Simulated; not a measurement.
# GeHO (quartet): B2PLYP, PBE-QIDH, RPA-PBE over a scan of the angle O2–Ge1–H3, cc-pVDZ

How well do these functionals follow the top wave-function level for GeHO (quartet) over a scan of the angle O2–Ge1–H3?

Computed with an electronic-structure code, Gaussian basis. Level: cc-pVDZ, all electrons in the functionals, frozen cores in the correlation of double hybrids and RPA.

The runs, in order: B2PLYP, PBE-QIDH, RPA-PBE, at 71.2°; 86.7°; 103.5°; 114.5°; 125.1°; 137.9°; 160.1°; 180.0°.

30 further runs of the same task are left out: 15 for a known fault of the program, 12 that didn't finish, 3 set aside as unsound or not needed.

### Step 1. The system

The geometry derives from a PBE0/def2-TZVP stationary point (not a proven minimum). One angle is set to the value named; bond lengths are kept. No spin-orbit coupling is included. The filled d shell of Ge may be among the frozen orbitals whatever the setting's name suggests; the logs give the count.

3 atoms, charge 0, spin multiplicity 4.

Atoms are counted from 1 here; the program's logs count them from 0.

Bond lengths: Ge1–O2 1.855 Å, Ge1–H3 1.563 Å. Angles: O2–Ge1–H3 114.5°.

No dispersion term is added.

The geometry shown and the zero of energy belong to the point 114.5°. The yardstick, UCCSDT(Q), and other wave-function levels (R restricted, U unrestricted, valence and pair active spaces) come from earlier runs.

### Step 2. B2PLYP, 71.2°

The input, in.yaml:

```yaml
crystal:
  periodic: [false, false, false]
  atoms:
    - {symbol: Ge, position_ang: [0.000000, -0.159940, 0.296799]}
    - {symbol: O, position_ang: [0.000000, 0.638460, -1.377687]}
    - {symbol: H, position_ang: [0.000000, 1.392042, 0.478894]}
basis:
  gaussian: {orbitals: cc-pVDZ}
magnetization: {spin_polarized: true, initial_magnetization: 3}
hamiltonian: {xc: {name: B2PLYP}}
correlation: {electrons: outside_noble_gas}
```

Launch:

```sh
$ dft run in.yaml --threads 1 --pin off --events-out ev --progress --plain --max-ram 2393MiB
```

What it wrote:

```text
Functional definition: B2PLYP
  name "B2PLYP"
  cite "Grimme, J. Chem. Phys. 124, 034108 (2006) doi:10.1063/1.2148954"
  cite "Becke, Phys. Rev. A 38, 3098 (1988) doi:10.1103/PhysRevA.38.3098"
  cite "Lee, Yang & Parr, Phys. Rev. B 37, 785 (1988) doi:10.1103/PhysRevB.37.785"
  parameter a = 0.53
  parameter c = 0.27
  exchange = (1 - a)*b88_x + a*exact_x
  correlation = (1 - c)*lyp_c + c*(mp2_os + mp2_ss)
500 factors; integrals over basis functions are off by at most 1.1e-3 eV
mean field evaluation 1: about -58558.3039 eV, gradient 1.8e1 eV
mean field evaluation 2: about -58558.3177 eV, gradient 1.8e1 eV
mean field evaluation 4: about -58560.1006 eV, gradient 1.6e0 eV
mean field evaluation 8: about -58560.1933 eV, gradient 4.9e-1 eV
mean field evaluation 16: about -58560.2290 eV, gradient 8.1e-3 eV
mean field evaluation 32: about -58560.2288 eV, gradient 6.7e-1 eV
mean field evaluation 64: about -58560.3236 eV, gradient 9.4e-2 eV
mean field -58560.32767945 eV, -2152.0523486040 hartree, gradient 7.2e-6 eV, S^2 3.770908; 5 other end points of the search recorded, 0 dependent functions left out
15 core orbitals not correlated: weight in the atoms' cores, before any rotation towards them, 0.988 or more for the frozen orbitals, at most 0.012 for the correlated occupied ones
reference -58560.32778741 eV, -2152.0523525716 hartree; 7, 4 occupied and 24, 27 virtual orbitals, 500 factors
second order -7.16274137 eV of doubles, -0.00000000 eV of singles
Total energy: -58562.26172758 eV, -2152.1234235620 hartree
```

Run time: 7.5 s. Hardware: 1 thread of Arm Neoverse V1, shared host.

From the report: ⟨S²⟩ of the determinant 3.771 (pure quartet: 3.75).

### Step 3. B2PLYP, 86.7°

The input, in.yaml:

```yaml
crystal:
  periodic: [false, false, false]
  atoms:
    - {symbol: Ge, position_ang: [0.000000, -0.117904, 0.310950]}
    - {symbol: O, position_ang: [0.000000, 0.447398, -1.455906]}
    - {symbol: H, position_ang: [0.000000, 1.395347, 0.700668]}
basis:
  gaussian: {orbitals: cc-pVDZ}
magnetization: {spin_polarized: true, initial_magnetization: 3}
hamiltonian: {xc: {name: B2PLYP}}
correlation: {electrons: outside_noble_gas}
```

The command is unchanged.

What it wrote, shortened:

```text
Functional definition: B2PLYP
  name "B2PLYP"
  cite "Grimme, J. Chem. Phys. 124, 034108 (2006) doi:10.1063/1.2148954"
  cite "Becke, Phys. Rev. A 38, 3098 (1988) doi:10.1103/PhysRevA.38.3098"
  cite "Lee, Yang & Parr, Phys. Rev. B 37, 785 (1988) doi:10.1103/PhysRevB.37.785"
[...]
500 factors; integrals over basis functions are off by at most 1.1e-3 eV
[...]
mean field -58560.73210295 eV, -2152.0672108935 hartree, gradient 1.3e-8 eV, S^2 3.768715; 5 other end points of the search recorded, 0 dependent functions left out
15 core orbitals not correlated: weight in the atoms' cores, before any rotation towards them, 0.990 or more for the frozen orbitals, at most 0.009 for the correlated occupied ones
reference -58560.73221219 eV, -2152.0672149079 hartree; 7, 4 occupied and 24, 27 virtual orbitals, 500 factors
second order -6.98097323 eV of doubles, -0.00000000 eV of singles
Total energy: -58562.61707496 eV, -2152.1364823371 hartree
```

It took 10 s on 1 thread of Arm Neoverse V1, shared host.

From the report: ⟨S²⟩ of the determinant 3.769 (pure quartet: 3.75).

### Step 4. B2PLYP, 103.5°

The input, in.yaml:

```yaml
crystal:
  periodic: [false, false, false]
  atoms:
    - {symbol: Ge, position_ang: [0.000000, -0.069934, 0.319867]}
    - {symbol: O, position_ang: [0.000000, 0.231195, -1.510615]}
    - {symbol: H, position_ang: [0.000000, 1.370151, 0.926464]}
basis:
  gaussian: {orbitals: cc-pVDZ}
magnetization: {spin_polarized: true, initial_magnetization: 3}
hamiltonian: {xc: {name: B2PLYP}}
correlation: {electrons: outside_noble_gas}
```

Same command.

What it wrote, shortened:

```text
Functional definition: B2PLYP
  name "B2PLYP"
  cite "Grimme, J. Chem. Phys. 124, 034108 (2006) doi:10.1063/1.2148954"
  cite "Becke, Phys. Rev. A 38, 3098 (1988) doi:10.1103/PhysRevA.38.3098"
  cite "Lee, Yang & Parr, Phys. Rev. B 37, 785 (1988) doi:10.1103/PhysRevB.37.785"
[...]
500 factors; integrals over basis functions are off by at most 1.2e-3 eV
[...]
mean field -58561.03349308 eV, -2152.0782867766 hartree, gradient 9.4e-8 eV, S^2 3.764418; 4 other end points of the search recorded, 0 dependent functions left out
15 core orbitals not correlated: weight in the atoms' cores, before any rotation towards them, 0.991 or more for the frozen orbitals, at most 0.008 for the correlated occupied ones
reference -58561.03360453 eV, -2152.0782908724 hartree; 7, 4 occupied and 24, 27 virtual orbitals, 500 factors
second order -6.85668912 eV of doubles, -0.00000000 eV of singles
Total energy: -58562.88491060 eV, -2152.1463251154 hartree
```

Wall time 9.5 s (1 thread of Arm Neoverse V1, shared host).

From the report: ⟨S²⟩ of the determinant 3.764 (pure quartet: 3.75).

### Step 5. B2PLYP, 114.5°

The input, in.yaml:

```yaml
crystal:
  periodic: [false, false, false]
  atoms:
    - {symbol: Ge, position_ang: [0.000000, -0.037540, 0.321995]}
    - {symbol: O, position_ang: [0.000000, 0.086176, -1.528961]}
    - {symbol: H, position_ang: [0.000000, 1.337542, 1.064259]}
basis:
  gaussian: {orbitals: cc-pVDZ}
magnetization: {spin_polarized: true, initial_magnetization: 3}
hamiltonian: {xc: {name: B2PLYP}}
correlation: {electrons: outside_noble_gas}
```

Same command.

What it wrote, shortened:

```text
Functional definition: B2PLYP
  name "B2PLYP"
  cite "Grimme, J. Chem. Phys. 124, 034108 (2006) doi:10.1063/1.2148954"
  cite "Becke, Phys. Rev. A 38, 3098 (1988) doi:10.1103/PhysRevA.38.3098"
  cite "Lee, Yang & Parr, Phys. Rev. B 37, 785 (1988) doi:10.1103/PhysRevB.37.785"
[...]
500 factors; integrals over basis functions are off by at most 1.2e-3 eV
[...]
mean field -58561.09433696 eV, -2152.0805227479 hartree, gradient 1.1e-7 eV, S^2 3.762712; 4 other end points of the search recorded, 0 dependent functions left out
15 core orbitals not correlated: weight in the atoms' cores, before any rotation towards them, 0.991 or more for the frozen orbitals, at most 0.009 for the correlated occupied ones
reference -58561.09445081 eV, -2152.0805269316 hartree; 7, 4 occupied and 24, 27 virtual orbitals, 500 factors
second order -6.83548699 eV of doubles, -0.00000000 eV of singles
Total energy: -58562.94003229 eV, -2152.1483508003 hartree
```

Wall time 9.5 s (1 thread of Arm Neoverse V1, shared host).

From the report: ⟨S²⟩ of the determinant 3.763 (pure quartet: 3.75).

### Step 6. B2PLYP, 125.1°

The input, in.yaml:

```yaml
crystal:
  periodic: [false, false, false]
  atoms:
    - {symbol: Ge, position_ang: [0.000000, -0.006202, 0.321237]}
    - {symbol: O, position_ang: [0.000000, -0.053405, -1.533248]}
    - {symbol: H, position_ang: [0.000000, 1.294710, 1.186935]}
basis:
  gaussian: {orbitals: cc-pVDZ}
magnetization: {spin_polarized: true, initial_magnetization: 3}
hamiltonian: {xc: {name: B2PLYP}}
correlation: {electrons: outside_noble_gas}
```

Launched as before.

What it wrote, shortened:

```text
Functional definition: B2PLYP
  name "B2PLYP"
  cite "Grimme, J. Chem. Phys. 124, 034108 (2006) doi:10.1063/1.2148954"
  cite "Becke, Phys. Rev. A 38, 3098 (1988) doi:10.1103/PhysRevA.38.3098"
  cite "Lee, Yang & Parr, Phys. Rev. B 37, 785 (1988) doi:10.1103/PhysRevB.37.785"
[...]
500 factors; integrals over basis functions are off by at most 1.2e-3 eV
[...]
mean field -58561.05282990 eV, -2152.0789973917 hartree, gradient 2.5e-6 eV, S^2 3.761811; 4 other end points of the search recorded, 0 dependent functions left out
15 core orbitals not correlated: weight in the atoms' cores, before any rotation towards them, 0.991 or more for the frozen orbitals, at most 0.009 for the correlated occupied ones
reference -58561.05294116 eV, -2152.0790014802 hartree; 7, 4 occupied and 24, 27 virtual orbitals, 500 factors
second order -6.83872853 eV of doubles, -0.00000000 eV of singles
Total energy: -58562.89939786 eV, -2152.1468575125 hartree
```

Run time: 7 s. Hardware: 1 thread of Arm Neoverse V1, shared host.

From the report: ⟨S²⟩ of the determinant 3.762 (pure quartet: 3.75).

From 114.5°: +3.9 kJ/mol.

### Step 7. B2PLYP, 137.9°

The input, in.yaml:

```yaml
crystal:
  periodic: [false, false, false]
  atoms:
    - {symbol: Ge, position_ang: [0.000000, 0.031814, 0.316666]}
    - {symbol: O, position_ang: [0.000000, -0.221812, -1.521000]}
    - {symbol: H, position_ang: [0.000000, 1.228121, 1.321980]}
basis:
  gaussian: {orbitals: cc-pVDZ}
magnetization: {spin_polarized: true, initial_magnetization: 3}
hamiltonian: {xc: {name: B2PLYP}}
correlation: {electrons: outside_noble_gas}
```

The command is unchanged.

What it wrote, shortened:

```text
Functional definition: B2PLYP
  name "B2PLYP"
  cite "Grimme, J. Chem. Phys. 124, 034108 (2006) doi:10.1063/1.2148954"
  cite "Becke, Phys. Rev. A 38, 3098 (1988) doi:10.1103/PhysRevA.38.3098"
  cite "Lee, Yang & Parr, Phys. Rev. B 37, 785 (1988) doi:10.1103/PhysRevB.37.785"
[...]
500 factors; integrals over basis functions are off by at most 1.2e-3 eV
[...]
mean field -58560.88348528 eV, -2152.0727740914 hartree, gradient 1.2e-6 eV, S^2 3.761510; 4 other end points of the search recorded, 0 dependent functions left out
15 core orbitals not correlated: weight in the atoms' cores, before any rotation towards them, 0.991 or more for the frozen orbitals, at most 0.009 for the correlated occupied ones
reference -58560.88359833 eV, -2152.0727782462 hartree; 7, 4 occupied and 24, 27 virtual orbitals, 500 factors
second order -6.86105772 eV of doubles, -0.00000000 eV of singles
Total energy: -58562.73608392 eV, -2152.1408558358 hartree
```

It took 6.5 s on 1 thread of Arm Neoverse V1, shared host.

From the report: ⟨S²⟩ of the determinant 3.762 (pure quartet: 3.75).

From 114.5°: +19.7 kJ/mol.

### Step 8. B2PLYP, 160.1°

The input, in.yaml:

```yaml
crystal:
  periodic: [false, false, false]
  atoms:
    - {symbol: Ge, position_ang: [0.000000, -0.125903, 0.179212]}
    - {symbol: O, position_ang: [0.000000, -0.728576, -1.575248]}
    - {symbol: H, position_ang: [0.000000, 0.854479, 1.396035]}
basis:
  gaussian: {orbitals: cc-pVDZ}
magnetization: {spin_polarized: true, initial_magnetization: 3}
hamiltonian: {xc: {name: B2PLYP}}
correlation: {electrons: outside_noble_gas}
```

The command is unchanged.

What it wrote, shortened:

```text
Functional definition: B2PLYP
  name "B2PLYP"
  cite "Grimme, J. Chem. Phys. 124, 034108 (2006) doi:10.1063/1.2148954"
  cite "Becke, Phys. Rev. A 38, 3098 (1988) doi:10.1103/PhysRevA.38.3098"
  cite "Lee, Yang & Parr, Phys. Rev. B 37, 785 (1988) doi:10.1103/PhysRevB.37.785"
[...]
500 factors; integrals over basis functions are off by at most 1.2e-3 eV
[...]
mean field -58560.33228923 eV, -2152.0525180104 hartree, gradient 2.2e-6 eV, S^2 3.763792; 4 other end points of the search recorded, 0 dependent functions left out
15 core orbitals not correlated: weight in the atoms' cores, before any rotation towards them, 0.993 or more for the frozen orbitals, at most 0.009 for the correlated occupied ones
reference -58560.33240134 eV, -2152.0525221303 hartree; 7, 4 occupied and 24, 27 virtual orbitals, 500 factors
second order -6.91933202 eV of doubles, -0.00000000 eV of singles
Total energy: -58562.20062099 eV, -2152.1211779359 hartree
```

Run time: 4.6 s. Hardware: 1 thread of Arm Neoverse V1, shared host.

From the report: ⟨S²⟩ of the determinant 3.764 (pure quartet: 3.75).

From 114.5°: +71.3 kJ/mol.

### Step 9. B2PLYP, 180.0°

The input, in.yaml:

```yaml
crystal:
  periodic: [false, false, false]
  atoms:
    - {symbol: Ge, position_ang: [0.000000, 0.000000, 0.097486]}
    - {symbol: O, position_ang: [0.000000, 0.000000, -1.757600]}
    - {symbol: H, position_ang: [0.000000, 0.000000, 1.660114]}
basis:
  gaussian: {orbitals: cc-pVDZ}
magnetization: {spin_polarized: true, initial_magnetization: 3}
hamiltonian: {xc: {name: B2PLYP}}
correlation: {electrons: outside_noble_gas}
```

Launched as before.

What it wrote, shortened:

```text
Functional definition: B2PLYP
  name "B2PLYP"
  cite "Grimme, J. Chem. Phys. 124, 034108 (2006) doi:10.1063/1.2148954"
  cite "Becke, Phys. Rev. A 38, 3098 (1988) doi:10.1103/PhysRevA.38.3098"
  cite "Lee, Yang & Parr, Phys. Rev. B 37, 785 (1988) doi:10.1103/PhysRevB.37.785"
[...]
500 factors; integrals over basis functions are off by at most 1.2e-3 eV
[...]
mean field -58559.88541318 eV, -2152.0360956185 hartree, gradient 2.0e-6 eV, S^2 3.768487; 6 other end points of the search recorded, 0 dependent functions left out
15 core orbitals not correlated: weight in the atoms' cores, before any rotation towards them, 0.993 or more for the frozen orbitals, at most 0.008 for the correlated occupied ones
reference -58559.88552667 eV, -2152.0360997891 hartree; 7, 4 occupied and 24, 27 virtual orbitals, 500 factors
second order -6.93061823 eV of doubles, -0.00000000 eV of singles
Total energy: -58561.75679359 eV, -2152.1048675801 hartree
```

It took 4.8 s on 1 thread of Arm Neoverse V1, shared host.

From the report: ⟨S²⟩ of the determinant 3.768 (pure quartet: 3.75).

From 114.5°: +114.2 kJ/mol.

### Step 10. PBE-QIDH, 71.2°

The input, in.yaml:

```yaml
crystal:
  periodic: [false, false, false]
  atoms:
    - {symbol: Ge, position_ang: [0.000000, -0.159940, 0.296799]}
    - {symbol: O, position_ang: [0.000000, 0.638460, -1.377687]}
    - {symbol: H, position_ang: [0.000000, 1.392042, 0.478894]}
basis:
  gaussian: {orbitals: cc-pVDZ}
magnetization: {spin_polarized: true, initial_magnetization: 3}
hamiltonian: {xc: {name: PBE-QIDH}}
correlation: {electrons: outside_noble_gas}
```

Same command.

What it wrote, shortened:

```text
Functional definition: PBE-QIDH
  name "PBE-QIDH"
  cite "Brémond, Sancho-García, Pérez-Jiménez & Adamo, J. Chem. Phys. 141, 031101 (2014) doi:10.1063/1.4890314"
  cite "Perdew, Burke & Ernzerhof, Phys. Rev. Lett. 77, 3865 (1996) doi:10.1103/PhysRevLett.77.3865"
[...]
500 factors; integrals over basis functions are off by at most 1.1e-3 eV
[...]
mean field -58552.38633796 eV, -2151.7605096870 hartree, gradient 1.9e-7 eV, S^2 3.767870; 4 other end points of the search recorded, 0 dependent functions left out
15 core orbitals not correlated: weight in the atoms' cores, before any rotation towards them, 0.993 or more for the frozen orbitals, at most 0.006 for the correlated occupied ones
reference -58552.38634619 eV, -2151.7605099894 hartree; 7, 4 occupied and 24, 27 virtual orbitals, 500 factors
second order -6.52204472 eV of doubles, -0.00000000 eV of singles
Total energy: -58554.56036109 eV, -2151.8404035636 hartree
```

Run time: 6 s. Hardware: 1 thread of Arm Neoverse V1, shared host.

From the report: ⟨S²⟩ of the determinant 3.768 (pure quartet: 3.75).

### Step 11. PBE-QIDH, 86.7°

The input, in.yaml:

```yaml
crystal:
  periodic: [false, false, false]
  atoms:
    - {symbol: Ge, position_ang: [0.000000, -0.117904, 0.310950]}
    - {symbol: O, position_ang: [0.000000, 0.447398, -1.455906]}
    - {symbol: H, position_ang: [0.000000, 1.395347, 0.700668]}
basis:
  gaussian: {orbitals: cc-pVDZ}
magnetization: {spin_polarized: true, initial_magnetization: 3}
hamiltonian: {xc: {name: PBE-QIDH}}
correlation: {electrons: outside_noble_gas}
```

Launched as before.

What it wrote, shortened:

```text
Functional definition: PBE-QIDH
  name "PBE-QIDH"
  cite "Brémond, Sancho-García, Pérez-Jiménez & Adamo, J. Chem. Phys. 141, 031101 (2014) doi:10.1063/1.4890314"
  cite "Perdew, Burke & Ernzerhof, Phys. Rev. Lett. 77, 3865 (1996) doi:10.1103/PhysRevLett.77.3865"
[...]
500 factors; integrals over basis functions are off by at most 1.1e-3 eV
[...]
mean field -58552.91846659 eV, -2151.7800650537 hartree, gradient 1.2e-7 eV, S^2 3.763993; 2 other end points of the search recorded, 0 dependent functions left out
15 core orbitals not correlated: weight in the atoms' cores, before any rotation towards them, 0.993 or more for the frozen orbitals, at most 0.007 for the correlated occupied ones
reference -58552.91847500 eV, -2151.7800653626 hartree; 7, 4 occupied and 24, 27 virtual orbitals, 500 factors
second order -6.31170049 eV of doubles, -0.00000000 eV of singles
Total energy: -58555.02237516 eV, -2151.8573822676 hartree
```

Run time: 5.5 s. Hardware: 1 thread of Arm Neoverse V1, shared host.

From the report: ⟨S²⟩ of the determinant 3.764 (pure quartet: 3.75).

### Step 12. PBE-QIDH, 103.5°

The input, in.yaml:

```yaml
crystal:
  periodic: [false, false, false]
  atoms:
    - {symbol: Ge, position_ang: [0.000000, -0.069934, 0.319867]}
    - {symbol: O, position_ang: [0.000000, 0.231195, -1.510615]}
    - {symbol: H, position_ang: [0.000000, 1.370151, 0.926464]}
basis:
  gaussian: {orbitals: cc-pVDZ}
magnetization: {spin_polarized: true, initial_magnetization: 3}
hamiltonian: {xc: {name: PBE-QIDH}}
correlation: {electrons: outside_noble_gas}
```

Same command.

What it wrote, shortened:

```text
Functional definition: PBE-QIDH
  name "PBE-QIDH"
  cite "Brémond, Sancho-García, Pérez-Jiménez & Adamo, J. Chem. Phys. 141, 031101 (2014) doi:10.1063/1.4890314"
  cite "Perdew, Burke & Ernzerhof, Phys. Rev. Lett. 77, 3865 (1996) doi:10.1103/PhysRevLett.77.3865"
[...]
500 factors; integrals over basis functions are off by at most 1.2e-3 eV
[...]
mean field -58553.23307152 eV, -2151.7916265716 hartree, gradient 1.9e-6 eV, S^2 3.764998; 3 other end points of the search recorded, 0 dependent functions left out
15 core orbitals not correlated: weight in the atoms' cores, before any rotation towards them, 0.992 or more for the frozen orbitals, at most 0.007 for the correlated occupied ones
reference -58553.23308009 eV, -2151.7916268866 hartree; 7, 4 occupied and 24, 27 virtual orbitals, 500 factors
second order -6.25102519 eV of doubles, -0.00000000 eV of singles
Total energy: -58555.31675516 eV, -2151.8682005328 hartree
```

Wall time 7.5 s (1 thread of Arm Neoverse V1, shared host).

From the report: ⟨S²⟩ of the determinant 3.765 (pure quartet: 3.75).

### Step 13. PBE-QIDH, 114.5°

The input, in.yaml:

```yaml
crystal:
  periodic: [false, false, false]
  atoms:
    - {symbol: Ge, position_ang: [0.000000, -0.037540, 0.321995]}
    - {symbol: O, position_ang: [0.000000, 0.086176, -1.528961]}
    - {symbol: H, position_ang: [0.000000, 1.337542, 1.064259]}
basis:
  gaussian: {orbitals: cc-pVDZ}
magnetization: {spin_polarized: true, initial_magnetization: 3}
hamiltonian: {xc: {name: PBE-QIDH}}
correlation: {electrons: outside_noble_gas}
```

Launched as before.

What it wrote, shortened:

```text
Functional definition: PBE-QIDH
  name "PBE-QIDH"
  cite "Brémond, Sancho-García, Pérez-Jiménez & Adamo, J. Chem. Phys. 141, 031101 (2014) doi:10.1063/1.4890314"
  cite "Perdew, Burke & Ernzerhof, Phys. Rev. Lett. 77, 3865 (1996) doi:10.1103/PhysRevLett.77.3865"
[...]
500 factors; integrals over basis functions are off by at most 1.2e-3 eV
[...]
mean field -58553.30445572 eV, -2151.7942498926 hartree, gradient 3.6e-8 eV, S^2 3.763474; 4 other end points of the search recorded, 0 dependent functions left out
15 core orbitals not correlated: weight in the atoms' cores, before any rotation towards them, 0.992 or more for the frozen orbitals, at most 0.008 for the correlated occupied ones
reference -58553.30446449 eV, -2151.7942502149 hartree; 7, 4 occupied and 24, 27 virtual orbitals, 500 factors
second order -6.23966822 eV of doubles, -0.00000000 eV of singles
Total energy: -58555.38435390 eV, -2151.8706847408 hartree
```

Wall time 10 s (1 thread of Arm Neoverse V1, shared host).

From the report: ⟨S²⟩ of the determinant 3.763 (pure quartet: 3.75).

### Step 14. PBE-QIDH, 125.1°

The input, in.yaml:

```yaml
crystal:
  periodic: [false, false, false]
  atoms:
    - {symbol: Ge, position_ang: [0.000000, -0.006202, 0.321237]}
    - {symbol: O, position_ang: [0.000000, -0.053405, -1.533248]}
    - {symbol: H, position_ang: [0.000000, 1.294710, 1.186935]}
basis:
  gaussian: {orbitals: cc-pVDZ}
magnetization: {spin_polarized: true, initial_magnetization: 3}
hamiltonian: {xc: {name: PBE-QIDH}}
correlation: {electrons: outside_noble_gas}
```

The command is unchanged.

What it wrote, shortened:

```text
Functional definition: PBE-QIDH
  name "PBE-QIDH"
  cite "Brémond, Sancho-García, Pérez-Jiménez & Adamo, J. Chem. Phys. 141, 031101 (2014) doi:10.1063/1.4890314"
  cite "Perdew, Burke & Ernzerhof, Phys. Rev. Lett. 77, 3865 (1996) doi:10.1103/PhysRevLett.77.3865"
[...]
500 factors; integrals over basis functions are off by at most 1.2e-3 eV
[...]
mean field -58553.26548913 eV, -2151.7928178968 hartree, gradient 1.8e-6 eV, S^2 3.762825; 4 other end points of the search recorded, 0 dependent functions left out
15 core orbitals not correlated: weight in the atoms' cores, before any rotation towards them, 0.992 or more for the frozen orbitals, at most 0.008 for the correlated occupied ones
reference -58553.26549764 eV, -2151.7928182094 hartree; 7, 4 occupied and 24, 27 virtual orbitals, 500 factors
second order -6.24607259 eV of doubles, -0.00000000 eV of singles
Total energy: -58555.34752183 eV, -2151.8693311873 hartree
```

It took 7.5 s on 1 thread of Arm Neoverse V1, shared host.

From the report: ⟨S²⟩ of the determinant 3.763 (pure quartet: 3.75).

From 114.5°: +3.6 kJ/mol.

(Part 1 of 2 ends here.)
